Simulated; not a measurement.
# BiRh: response to strain

BiRh is deformed so: equal xx and yy strain of -1 %. What stress and forces result, by LAPW, PAW and all-electron datasets made for the crystal?

Method: DFT LDA, scalar-relativistic.

## 1. Starting point

Symmetry: P6_3/mmc, No. 194, hexagonal system. Conventional cell: a = 4.094 Å, b = 4.094 Å, c = 5.663 Å, α = 90.00°, β = 90.00°, γ = 120.00°. Bi (site symmetry -6m2) has 6 Rh at 2.76 Å in its first shell of neighbours. Rh (site symmetry -3m) is surrounded by 6 Bi at 2.76 Å and 2 Rh at 2.83 Å.

Structure file:

```
CELL_PARAMETERS angstrom
4.09400 0.00000 0.00000
-2.04700 3.54551 0.00000
0.00000 0.00000 5.66300
ATOMIC_POSITIONS crystal
Bi 0.33333 0.66667 0.25000
Bi 0.66667 0.33333 0.75000
Rh 0.00000 0.00000 0.00000
Rh 0.00000 0.00000 0.50000
```

Atoms are numbered in the order of the input: Bi1, Bi2, Rh3, Rh4.

## 2. After the deformation

Space group P6_3/mmc before, P6_3/mmc after.

## 3. Full-potential LAPW

input.yaml

```yaml
crystal:
  lattice:
    - [4.053060856, 0.0, 0.0]
    - [-2.026530428, 3.5100536644, 0.0]
    - [0.0, 0.0, 5.663]
  atoms:
    - { symbol: Bi, position: [0.3333333333, 0.6666666667, 0.25] }
    - { symbol: Bi, position: [0.6666666667, 0.3333333333, 0.75] }
    - { symbol: Rh, position: [0.0, 0.0, 0.0] }
    - { symbol: Rh, position: [0.0, 0.0, 0.5] }
kpoints:
  mp_grid: { grid: [12, 12, 7] }
  band_path:
    path:
      - [0.0, 0.0, 0.0]
      - [0.5, 0.0, 0.0]
      - [0.3333333333, 0.3333333333, 0.0]
      - [0.0, 0.0, 0.0]
      - [0.0, 0.0, 0.5]
      - [0.5, 0.0, 0.5]
      - [0.3333333333, 0.3333333333, 0.5]
      - [0.0, 0.0, 0.5]
      - [0.5, 0.0, 0.5]
    npoints: 5
scf:
  occupations: { method: fermi_dirac, width: 0.03 }
hamiltonian:
  xc: lda
  pseudopotentials: { kind: all_electron, lapw: { basis_error: 0.001 } }
output:
  forces: true
  stress: true
  eigenvalues: true
```

Started as:

```console
dft run input.yaml --threads 1 --pin off --max-ram 4096MiB --backend cpu --events-out ev --progress --plain --runs-dir out
```

What it wrote (excerpt; [...] marks lines left out):

```text
LAPW: plane waves up to 8.487 Å⁻¹, error target 1.0e-3 eV per atom; small_component_spin mean_spin; Rh in spheres of 1.349 Å, 27 of its electrons in bands, Dirac shells []; Bi in spheres of 1.386 Å, 37 of its electrons in bands, Dirac shells []
[...]
Pseudopotentials: kind: all_electron
Pseudopotential: Bi, LAPW, valence charge 37, Koelling and Harmon's equation, gaussian nucleus
Pseudopotential: Rh, LAPW, valence charge 27, Koelling and Harmon's equation, gaussian nucleus
Functional definition: SPW92
[...]
Crystal: 4 atoms, lattice volume = 80.564 Å³
Basis set: ecut = 274.4392187429034 eV, 843 PW (Γ), exchange–correlation at level 2
Bands: 77, of which v1, the nominal top of the filled ones, is band 64 counted from 1 (63 counted from 0)
Symmetry: 24 space group operations
Space group: P63/mmc (ITA 194), of the structure as read, at distance tolerance 4.3e-5 Å
k-points: 76 of 1008
[...]
SCF iter   1: F=—  HF=-1430918.492664 eV  |F-HF|=—  |Δ(HF+E_count)|=         —  Δρ=2.08e-2  dr2=5.10e-1  ethr=3.99e-4  ⟨swp⟩=2.8  Hψ=35244  notcnv=0
[...]
the basis was enlarged: its passes take 474.7 KiB over the memory plan, 1 of 1 planned eigensolver slots
[...]
SCF iter   7: F=-1430918.086547 eV  HF=-1430918.086547 eV  |F-HF|=6.98e-9  |Δ(HF+E_count)|=   9.24e-8  Δρ=1.09e-5  dr2=5.92e-8  ethr=8.06e-10  ⟨swp⟩=2.0  Hψ=16663  notcnv=0
[...]
NSCF: frozen V_eff on 41 k-points
SCF converged after 7 iterations
Free energy (F): -1430918.086547 eV
[...]
E sigma→0 (E₀):  -1430918.081882 eV
Entropy (-TS):   -0.009329 eV (-2.332 meV/atom)
Fermi energy:    20.434253 eV
[...]
--- Forces (eV/Å), atoms counted from 1 ---
  atom   1  Bi     0.00000000    -0.00000000     0.00000000
  atom   2  Bi     0.00000000     0.00000000     0.00000000
  atom   3  Rh     0.00000000     0.00000000     0.00000000
  atom   4  Rh     0.00000000     0.00000000     0.00000000
[...]
--- Stress (GPa, compression-positive) ---
        0.767151      -0.000000       0.000000
       -0.000000       0.767151       0.000000
        0.000000       0.000000      -1.600182
  P = ⅓ Tr σ = -0.0220 GPa (-0.220 kbar)
--- Band table (eV; the first three rows and the last of 76) ---
[...]
```

Run time: 85 s. Hardware: 1 thread of Intel Xeon Platinum 8488C (Sapphire Rapids), shared host; peak memory 1.1 GiB.

In short: pressure -0.02 GPa; no gap.

## 4. PAW with frozen cores

input.yaml

```yaml
crystal:
  lattice:
    - [4.053060856, 0.0, 0.0]
    - [-2.026530428, 3.5100536644, 0.0]
    - [0.0, 0.0, 5.663]
  atoms:
    - { symbol: Bi, position: [0.3333333333, 0.6666666667, 0.25] }
    - { symbol: Bi, position: [0.6666666667, 0.3333333333, 0.75] }
    - { symbol: Rh, position: [0.0, 0.0, 0.0] }
    - { symbol: Rh, position: [0.0, 0.0, 0.5] }
kpoints:
  mp_grid: { grid: [12, 12, 7] }
scf:
  occupations: { method: fermi_dirac, width: 0.03 }
hamiltonian:
  xc: lda
  pseudopotentials: { kind: paw }
output:
  forces: true
  stress: true
  eigenvalues: true
  efg: { contact_densities: true }
```

Started as:

```console
dft run input.yaml --threads 1 --pin off --max-ram 4096MiB --backend cpu --events-out ev --progress --plain --runs-dir out
```

What it wrote (excerpt; [...] marks lines left out):

```text
Rh, Bi: output.efg is read without spin–orbit coupling, which moves field gradients at and beside such atoms by some per cent and up to a factor of two; PAW files take it under magnetization.noncollinear and magnetization.spin_orbit
[...]
Pseudopotentials: kind: paw
Pseudopotential: Bi, paw, valence charge 15, recommended cutoff 420 eV (normal)
Pseudopotential: Rh, paw, valence charge 17, recommended cutoff 420 eV (normal)
Functional definition: SPW92
[...]
Crystal: 4 atoms, lattice volume = 80.564 Å³
Basis set: ecut = 420 eV, 1567 PW (Γ)
Bands: 39, of which v1, the nominal top of the filled ones, is band 32 counted from 1 (31 counted from 0)
Symmetry: 24 space group operations
Space group: P63/mmc (ITA 194), of the structure as read, at distance tolerance 4.3e-5 Å
k-points: 76 of 1008
[...]
--- Stress (GPa, compression-positive) ---
        0.739514      -0.000000       0.000000
        0.000000       0.739514       0.000000
        0.000000       0.000000      -1.624611
  P = ⅓ Tr σ = -0.0485 GPa (-0.485 kbar)
--- PAW observables at the nuclei: V_zz in 10²¹ V/m², potentials from the cell's mean, atoms counted from 1 ---
  atom   1  Bi V_zz =   +18.206007   η = 0.0000   by run symmetry: allowed
            electrostatic potential = -17838.008464 V   contact ρ = 17837175.580376 e/Å³
  atom   2  Bi V_zz =   +18.206007   η = 0.0000   by run symmetry: allowed
            electrostatic potential = -17838.008464 V   contact ρ = 17837175.580376 e/Å³
  atom   3  Rh V_zz =    -2.218509   η = 0.0000   by run symmetry: allowed
            electrostatic potential = -7026.636329 V   contact ρ = 786591.495550 e/Å³
  atom   4  Rh V_zz =    -2.218509   η = 0.0000   by run symmetry: allowed
            electrostatic potential = -7026.636329 V   contact ρ = 786591.495550 e/Å³
--- Band table (eV; the first three rows and the last of 76) ---
[...]
```

It took 8.2 s on 1 thread of Intel Xeon Platinum 8488C (Sapphire Rapids), shared host; peak memory 0.58 GiB.

This run gives: pressure -0.05 GPa; no gap; Vzz Bi1 18.21 (η = 0.00), Rh3 -2.22 (η = 0.00) (10²¹ V/m²).

## 5. All-electron PAW on datasets made for the crystal

Edit input.yaml of step 4 so:

```diff
@@ -16,3 +16,3 @@
   xc: lda
-  pseudopotentials: { kind: paw }
+  pseudopotentials: { kind: all_electron, datasets: crystal }
 output:
```

Started as:

```console
dft run input.yaml --threads 1 --pin off --max-ram 4096MiB --backend cpu --events-out ev --progress --plain --runs-dir out
```

What it wrote (excerpt; [...] marks lines left out):

```text
[...]
Rh, Bi: output.efg is read without spin–orbit coupling, which moves field gradients at and beside such atoms by some per cent and up to a factor of two; PAW files take it under magnetization.noncollinear and magnetization.spin_orbit
[...]
Pseudopotentials: kind: all_electron
Pseudopotential: Bi, paw, valence charge 23, recommended cutoff 280 eV (normal), Koelling and Harmon's equation, gaussian nucleus
Pseudopotential: Rh, paw, valence charge 17, recommended cutoff 280 eV (normal), Koelling and Harmon's equation, gaussian nucleus
Functional definition: SPW92
[...]
Crystal: 4 atoms, lattice volume = 80.564 Å³
Basis set: ecut = 280 eV, 915 PW (Γ)
Bands: 39, of which v1, the nominal top of the filled ones, is band 32 counted from 1 (31 counted from 0)
Symmetry: 24 space group operations
Space group: P63/mmc (ITA 194), of the structure as read, at distance tolerance 4.3e-5 Å
[...]
        0.765266       0.000000       0.000000
        0.000000       0.765266       0.000000
        0.000000       0.000000      -1.602391
  P = ⅓ Tr σ = -0.0240 GPa (-0.240 kbar)
  It holds what live shells' own plane waves past their cutoff add
--- PAW observables at the nuclei: V_zz in 10²¹ V/m², potentials from the cell's mean, atoms counted from 1 ---
  atom   1  Bi V_zz =   +18.069910   η = 0.0000   by run symmetry: allowed
            electrostatic potential = -17830.949659 V   contact ρ = 17824000.564178 e/Å³
  atom   2  Bi V_zz =   +18.069910   η = 0.0000   by run symmetry: allowed
            electrostatic potential = -17830.949659 V   contact ρ = 17824000.564178 e/Å³
  atom   3  Rh V_zz =    -2.332658   η = 0.0000   by run symmetry: allowed
            electrostatic potential = -7022.473759 V   contact ρ = 786603.533638 e/Å³
  atom   4  Rh V_zz =    -2.332658   η = 0.0000   by run symmetry: allowed
            electrostatic potential = -7022.473759 V   contact ρ = 786603.533638 e/Å³
--- Band table (eV; the first three rows and the last of 76) ---
[...]
```

Wall time 58 s (1 thread of Intel Xeon Platinum 8488C (Sapphire Rapids), shared host); peak memory 1.6 GiB.

Read from it: pressure -0.02 GPa; no gap; Vzz Bi1 18.07 (η = 0.00), Rh3 -2.33 (η = 0.00) (10²¹ V/m²).

## 6. Side by side

Stress (GPa, compression positive):

| method | xx | yy | zz | yz | xz | xy |
| --- | --- | --- | --- | --- | --- | --- |
| LAPW | 0.77 | 0.77 | -1.60 | 0.00 | 0.00 | 0.00 |
| PAW | 0.74 | 0.74 | -1.62 | 0.00 | 0.00 | 0.00 |
| crystal datasets | 0.77 | 0.77 | -1.60 | 0.00 | 0.00 | 0.00 |

| method | pressure (GPa) | Vzz Bi1 (10²¹ V/m²) | Vzz Rh3 (10²¹ V/m²) | SCF cycles, by the record's count |
| --- | --- | --- | --- | --- |
| LAPW | -0.02 | – | – | 7 |
| PAW | -0.05 | 18.21 | -2.22 | 6 |
| crystal datasets | -0.02 | 18.07 | -2.33 | 12 |

## 7. Results

```
                                 quantity                                              value
                                 pressure  LAPW -0.02, PAW -0.05, crystal datasets -0.02 GPa
largest shear or deviatoric stress (LAPW)                                           1.58 GPa
```

**Reading.** The largest part of the stress beyond the pressure is 1.58 GPa in size, in the zz component; the atoms are carried along and not relaxed. No run of the undeformed cell stands beside it, so pressure and stress hold what the given cell had before the change, as far as its symmetry allows. PAW: stress within 0.03 GPa of LAPW. Crystal datasets: stress within 0.01 GPa of LAPW. Spin-orbit coupling is left out, though the cell holds Bi; in elements this heavy it can shift bands and gaps by tenths of an eV.
